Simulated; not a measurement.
**Ge6H12 ring rod (Ge5PH12+): reading failed and doubtful runs**

2 inputs were typed for Ge6H12 ring rod (Ge5PH12+). Each is run as it stands; the log then has to tell whether the result can be used.

Method: the settings change from run to run; program: unnamed code, Gaussian basis.

8 further runs of the same task are left out: 7 that didn't finish, 1 set aside as unsound or not needed. Runs told in other sessions of the task aren't counted.

## (1) The molecule

An earlier PBE0-D4/def2-SVP relaxation fixed the geometry.

18 atoms, charge 1, spin multiplicity 1.

Atoms are counted from 1 here; the program's logs count them from 0.

Bond lengths: Ge1–P4 2.370 Å, Ge1–Ge6 2.437 Å, Ge1–H7 1.535 Å, Ge1–H8 1.535 Å, Ge2–Ge5 2.430 Å, Ge2–Ge6 2.430 Å, Ge2–H9 1.535 Å, Ge2–H10 1.537 Å, Ge3–P4 2.370 Å, Ge3–Ge5 2.437 Å, Ge3–H11 1.535 Å, Ge3–H12 1.535 Å, P4–H13 1.415 Å, P4–H14 1.417 Å, Ge5–H15 1.537 Å, Ge5–H16 1.535 Å, Ge6–H17 1.537 Å, Ge6–H18 1.535 Å. Angles: P4–Ge1–Ge6 105.2°, P4–Ge1–H7 102.2°, P4–Ge1–H8 100.2°, Ge6–Ge1–H7 118.3°, Ge6–Ge1–H8 116.1°, H7–Ge1–H8 111.7°, Ge5–Ge2–Ge6 107.7°, Ge5–Ge2–H9 109.9°, Ge5–Ge2–H10 109.0°, Ge6–Ge2–H9 109.9°, Ge6–Ge2–H10 109.0°, H9–Ge2–H10 111.2°, P4–Ge3–Ge5 105.2°, P4–Ge3–H11 102.2°, P4–Ge3–H12 100.2°, Ge5–Ge3–H11 118.3°, Ge5–Ge3–H12 116.1°, H11–Ge3–H12 111.7° and more.

## (2) Input 1

Input file in.yaml:

```yaml
crystal:
  periodic: [false, false, false]
  atoms:
    - {symbol: Ge, position_ang: [-0.633249, -0.729576, 2.115621]}
    - {symbol: Ge, position_ang: [2.135405, -0.689651, -0.686995]}
    - {symbol: Ge, position_ang: [-0.631137, 2.114334, -0.735003]}
    - {symbol: P, position_ang: [-1.881487, 0.675638, 0.672671]}
    - {symbol: Ge, position_ang: [0.704240, 0.634898, -2.136771]}
    - {symbol: Ge, position_ang: [0.703216, -2.135321, 0.640967]}
    - {symbol: H, position_ang: [-1.734725, -1.393537, 2.952916]}
    - {symbol: H, position_ang: [0.136466, 0.325001, 2.923731]}
    - {symbol: H, position_ang: [3.095262, -1.537607, -1.532235]}
    - {symbol: H, position_ang: [2.906406, 0.251480, 0.251827]}
    - {symbol: H, position_ang: [-1.731382, 2.951454, -1.401232]}
    - {symbol: H, position_ang: [0.139027, 2.923743, 0.318236]}
    - {symbol: H, position_ang: [-2.714691, -0.134057, -0.135726]}
    - {symbol: H, position_ang: [-2.829584, 1.421094, 1.415733]}
    - {symbol: H, position_ang: [-0.305209, -0.236950, -2.901214]}
    - {symbol: H, position_ang: [1.474320, 1.553063, -3.095807]}
    - {symbol: H, position_ang: [-0.305578, -2.902431, -0.229285]}
    - {symbol: H, position_ang: [1.472701, -3.091555, 1.562556]}
basis:
  gaussian: {orbitals: aug-cc-pVDZ}
total_charge: 1
hamiltonian: {xc: {name: B97}}
scf: {omitted_lower_state_checks: [starts]}
output: {forces: true}
```

On the command line:

```sh
$ dft run in.yaml --threads 4 --pin off --events-out ev --progress --plain --max-ram 4787MiB
```

What it wrote:

```text
Functional definition: B97
  name "B97"
  cite "Becke, J. Chem. Phys. 107, 8554 (1997) doi:10.1063/1.475007"
  parameter cx = 0.1943
  parameter cx0 = 0.8094
  parameter cx1 = 0.5073
  parameter cx2 = 0.7481
  parameter css0 = 0.1737
  parameter css1 = 2.3487
  parameter css2 = -2.4868
  parameter cos0 = 0.9454
  parameter cos1 = 0.7471
  parameter cos2 = -4.5961
  exchange = spin_sum(e_x_unif_s*poly(b97_u_x, cx0, cx1, cx2)) + cx*exact_x
  correlation = spin_sum(e_c_pw_same_spin*poly(b97_u_same, css0, css1, css2))
      + integral(e_c_pw_opposite_spin*poly(b97_u_opposite, cos0, cos1, cos2))
these checks for a lower state are left out or cut short: starts
3326 factors; integrals over basis functions are off by at most 9.4e-4 eV
Error: with its mean field the run needs 4.96 GiB of memory, and 4.67 GiB are given
refused for memory
```

It took 11 s on 4 threads of Arm Neoverse V2, shared host; peak memory 1.3 GiB.

**Diagnosis.** Its message: «with its mean field the run needs 4.96 GiB of memory, and 4.67 GiB are given» The run needs more memory than it was given. It asks for 4.96 GiB, and 4.67 GiB are there. 

## (3) Input 2

Input file in.yaml:

```yaml
crystal:
  periodic: [false, false, false]
  atoms:
    - {symbol: Ge, position_ang: [-0.633249, -0.729576, 2.115621]}
    - {symbol: Ge, position_ang: [2.135405, -0.689651, -0.686995]}
    - {symbol: Ge, position_ang: [-0.631137, 2.114334, -0.735003]}
    - {symbol: P, position_ang: [-1.881487, 0.675638, 0.672671]}
    - {symbol: Ge, position_ang: [0.704240, 0.634898, -2.136771]}
    - {symbol: Ge, position_ang: [0.703216, -2.135321, 0.640967]}
    - {symbol: H, position_ang: [-1.734725, -1.393537, 2.952916]}
    - {symbol: H, position_ang: [0.136466, 0.325001, 2.923731]}
    - {symbol: H, position_ang: [3.095262, -1.537607, -1.532235]}
    - {symbol: H, position_ang: [2.906406, 0.251480, 0.251827]}
    - {symbol: H, position_ang: [-1.731382, 2.951454, -1.401232]}
    - {symbol: H, position_ang: [0.139027, 2.923743, 0.318236]}
    - {symbol: H, position_ang: [-2.714691, -0.134057, -0.135726]}
    - {symbol: H, position_ang: [-2.829584, 1.421094, 1.415733]}
    - {symbol: H, position_ang: [-0.305209, -0.236950, -2.901214]}
    - {symbol: H, position_ang: [1.474320, 1.553063, -3.095807]}
    - {symbol: H, position_ang: [-0.305578, -2.902431, -0.229285]}
    - {symbol: H, position_ang: [1.472701, -3.091555, 1.562556]}
basis:
  gaussian: {orbitals: def2-TZVPPP, nuclear_model: gaussian}
total_charge: 1
hamiltonian: {xc: {name: LC-wPBE}}
scf: {lower_state_search: off}
```

Launched as before.

What it wrote:

```text
Error: <dir> can't be read: No such file or directory (os error 2)
```

Wall time 0.05 s (4 threads of Arm Neoverse V2, shared host).

**Diagnosis.** The program refused the input before any cycle. The line that matters: «<dir> can't be read: No such file or directory (os error 2)» The basis set isn't in the library under that name. Remedy: choose a basis that the program's library holds for every element.

## (4) Summary

```tsv
input	level	ended	cause	time
1	B97/aug-cc-pVDZ	refused	the run needs more memory than it was given	11 s
2	LC-wPBE/def2-TZVPPP	refused	the basis set isn't in the library under that name	0.05 s
```

2 refused.
